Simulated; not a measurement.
# SiB4C: from a guess to a relaxed structure

Where does this trial cell of SiB4C go when cell and atoms are let free?

Computed with an electronic-structure code (DFT PBE, scalar-relativistic, plane waves, PAW, unless a step's input says otherwise).

## 1. The structure to begin with

It takes space group F-43m (No. 216, cubic). Conventional cell: a = 6.048 Å, b = 6.048 Å, c = 6.048 Å, α = 90.00°, β = 90.00°, γ = 90.00°. Si (site symmetry -43m) is surrounded by 12 B at 2.51 Å and 4 C at 2.62 Å. Around B (site symmetry 3m) lie 6 B at 2.14 Å. Around C (site symmetry -43m) lie 12 B at 2.51 Å and 4 Si at 2.62 Å.

As a file:

```
CELL_PARAMETERS angstrom
0.00000 3.02388 3.02388
3.02388 0.00000 3.02388
3.02388 3.02388 0.00000
ATOMIC_POSITIONS crystal
Si 0.00000 0.00000 0.00000
B 0.62495 0.12516 0.62495
B 0.62495 0.62495 0.62495
B 0.12516 0.62495 0.62495
B 0.62495 0.62495 0.12516
C 0.25000 0.25000 0.25000
```

Recipe of the guess: species swapped into a database cell of YbCdNi4 (F-43m, No. 216), with C on the Yb sites, Si on the Cd sites and B on the Ni sites. Its size is a rough estimate.

## 2. The guess as it stands, on a coarse mesh

File input.yaml:

```yaml
crystal:
  lattice:
    - [0.0, 3.02387631, 3.02387631]
    - [3.02387631, 0.0, 3.02387631]
    - [3.02387631, 3.02387631, 0.0]
  atoms:
    - { symbol: Si, position: [0.0, 0.0, 0.0] }
    - { symbol: B, position: [0.62494767, 0.125157, 0.62494767] }
    - { symbol: B, position: [0.62494767, 0.62494767, 0.62494767] }
    - { symbol: B, position: [0.125157, 0.62494767, 0.62494767] }
    - { symbol: B, position: [0.62494767, 0.62494767, 0.125157] }
    - { symbol: C, position: [0.25, 0.25, 0.25] }
basis:
  ecutwfc: 420
kpoints:
  mp_grid: { grid: [6, 6, 6] }
hamiltonian:
  xc: pbe
scf:
  occupations: { method: gaussian, width: 0.1 }
  lower_state_search: "off"
output:
  forces: true
  stress: true
  eigenvalues: true
```

Run with:

```bash
dft run input.yaml --threads 1 --pin off --max-ram 2560MiB --backend cpu --events-out ev --progress --plain --runs-dir out
```

The log of the run (excerpt; [...] marks lines left out):

```text
Warning: RAYON_NUM_THREADS=1 ignored (pool sized by the plan → 1); use --threads N
[...]
Pseudopotentials: kind: paw
Pseudopotential: Si, paw, valence charge 4, recommended cutoff 420 eV (normal), Si.paw
Pseudopotential: B, paw, valence charge 3, recommended cutoff 420 eV (normal), B.paw
Pseudopotential: C, paw, valence charge 4, recommended cutoff 420 eV (normal), C.paw
Functional definition: PBE
[...]
Crystal: 6 atoms, lattice volume = 55.300 Å³
Basis set: ecut = 420 eV, 1067 PW (Γ), exchange–correlation on 60×60×60 points (8 copies of the dense FFT grid, shifted against one another)
Bands: 16, of which v1, the nominal top of the filled ones, is band 10 counted from 1 (9 counted from 0)
Symmetry: 24 space group operations
[...]
--- Forces (eV/Å), atoms counted from 1 ---
  atom   1  Si    -0.00000000    -0.00000000    -0.00000000
  atom   2  B      0.06057989    -0.06057989     0.06057989
  atom   3  B     -0.06057989    -0.06057989    -0.06057989
  atom   4  B     -0.06057989     0.06057989     0.06057989
  atom   5  B      0.06057989     0.06057989    -0.06057989
  atom   6  C     -0.00000000    -0.00000000     0.00000000
[...]
--- Stress (GPa, compression-positive) ---
      -28.473916       0.000000      -0.000000
       -0.000000     -28.473916       0.000000
       -0.000000       0.000000     -28.473916
  P = ⅓ Tr σ = -28.4739 GPa (-284.739 kbar)
--- Band table (eV; the first three rows and the last of 16) ---
  k-point 0: bands = ["-5.8530", "1.7765", "3.3294", "4.2013", "4.2013", "4.2013", "6.0791", "6.0791", "6.0791", "7.1715", "7.9153", "7.9153", "8.8922", "8.8922", "8.8922", "16.0362"]
[...]
```

It took 0.98 s on 1 thread of Intel Xeon 6975P-C (Granite Rapids), shared host; peak memory 0.36 GiB.

Read-out: pressure -28.5 GPa, largest force 0.10 eV/Å, gap on this mesh none (metal). A guess like this is first relaxed loosely on the coarse mesh.

## 3. Spin check on a coarse mesh

Edit input.yaml of step 2 so:

```diff
@@ -11,3 +11,3 @@
     - { symbol: B, position: [0.62494767, 0.62494767, 0.125157] }
-    - { symbol: C, position: [0.25, 0.25, 0.25] }
+    - { symbol: C, position: [0.25, 0.25, 0.25], spin: 1.0 }
 basis:
@@ -25 +25,4 @@
   eigenvalues: true
+  populations: true
+magnetization:
+  spin_polarized: true
```

Run with:

```bash
dft run input.yaml --threads 1 --pin off --max-ram 2560MiB --backend cpu --events-out ev --progress --plain --runs-dir out
```

The log of the run (excerpt; [...] marks lines left out):

```text
[...]
SCF converged after 17 iterations
Magnetization: -0.0000 μB (10.0000 up, 10.0000 down)
Absolute magnetization: 0.0000 μB (∫|ρ↑−ρ↓|, with the PAW one-centre terms)
Spin contamination: 0.0000 ħ² per cell (⟨S²⟩ above its minimum at these occupations)
[...]
  k-point 0 ↑: bands = ["-5.8530", "1.7765", "3.3294", "4.2013", "4.2013", "4.2013", "6.0791", "6.0791", "6.0791", "7.1715", "7.9153", "7.9153", "8.8922", "8.8922", "8.8922", "16.0362", "16.0362"]
[...]
--- Löwdin populations: 6 sites ---
  site symbol       q [e]    m [muB]
     0     Si      3.0725     0.0000
     1      B      3.1240    -0.0000
     2      B      3.1240    -0.0000
     3      B      3.1240    -0.0000
     4      B      3.1240    -0.0000
     5      C      4.2188    -0.0000
  spilling = 0.010626 (of n_electrons = 20.000000)
```

Run time: 3.4 s. Hardware: 1 thread of Intel Xeon 6975P-C (Granite Rapids), shared host; peak memory 0.36 GiB.

Site by site:

| atom | Löwdin electrons |
| --- | --- |
| Si1 | 3.07 |
| B2 | 3.12 |
| B3 | 3.12 |
| B4 | 3.12 |
| B5 | 3.12 |
| C6 | 4.22 |

The Löwdin counts miss 0.21 of the 20 electrons, which the atomic orbitals do not span, so they are no charges.

The same cell is solved with trial moments on C. The largest site moment that stays is 0.00 μB and the cell's total 0.00 μB. The workflow keeps spin only above 0.25 μB on a site, so the next run goes without spin.

[end of part 1 of 3]
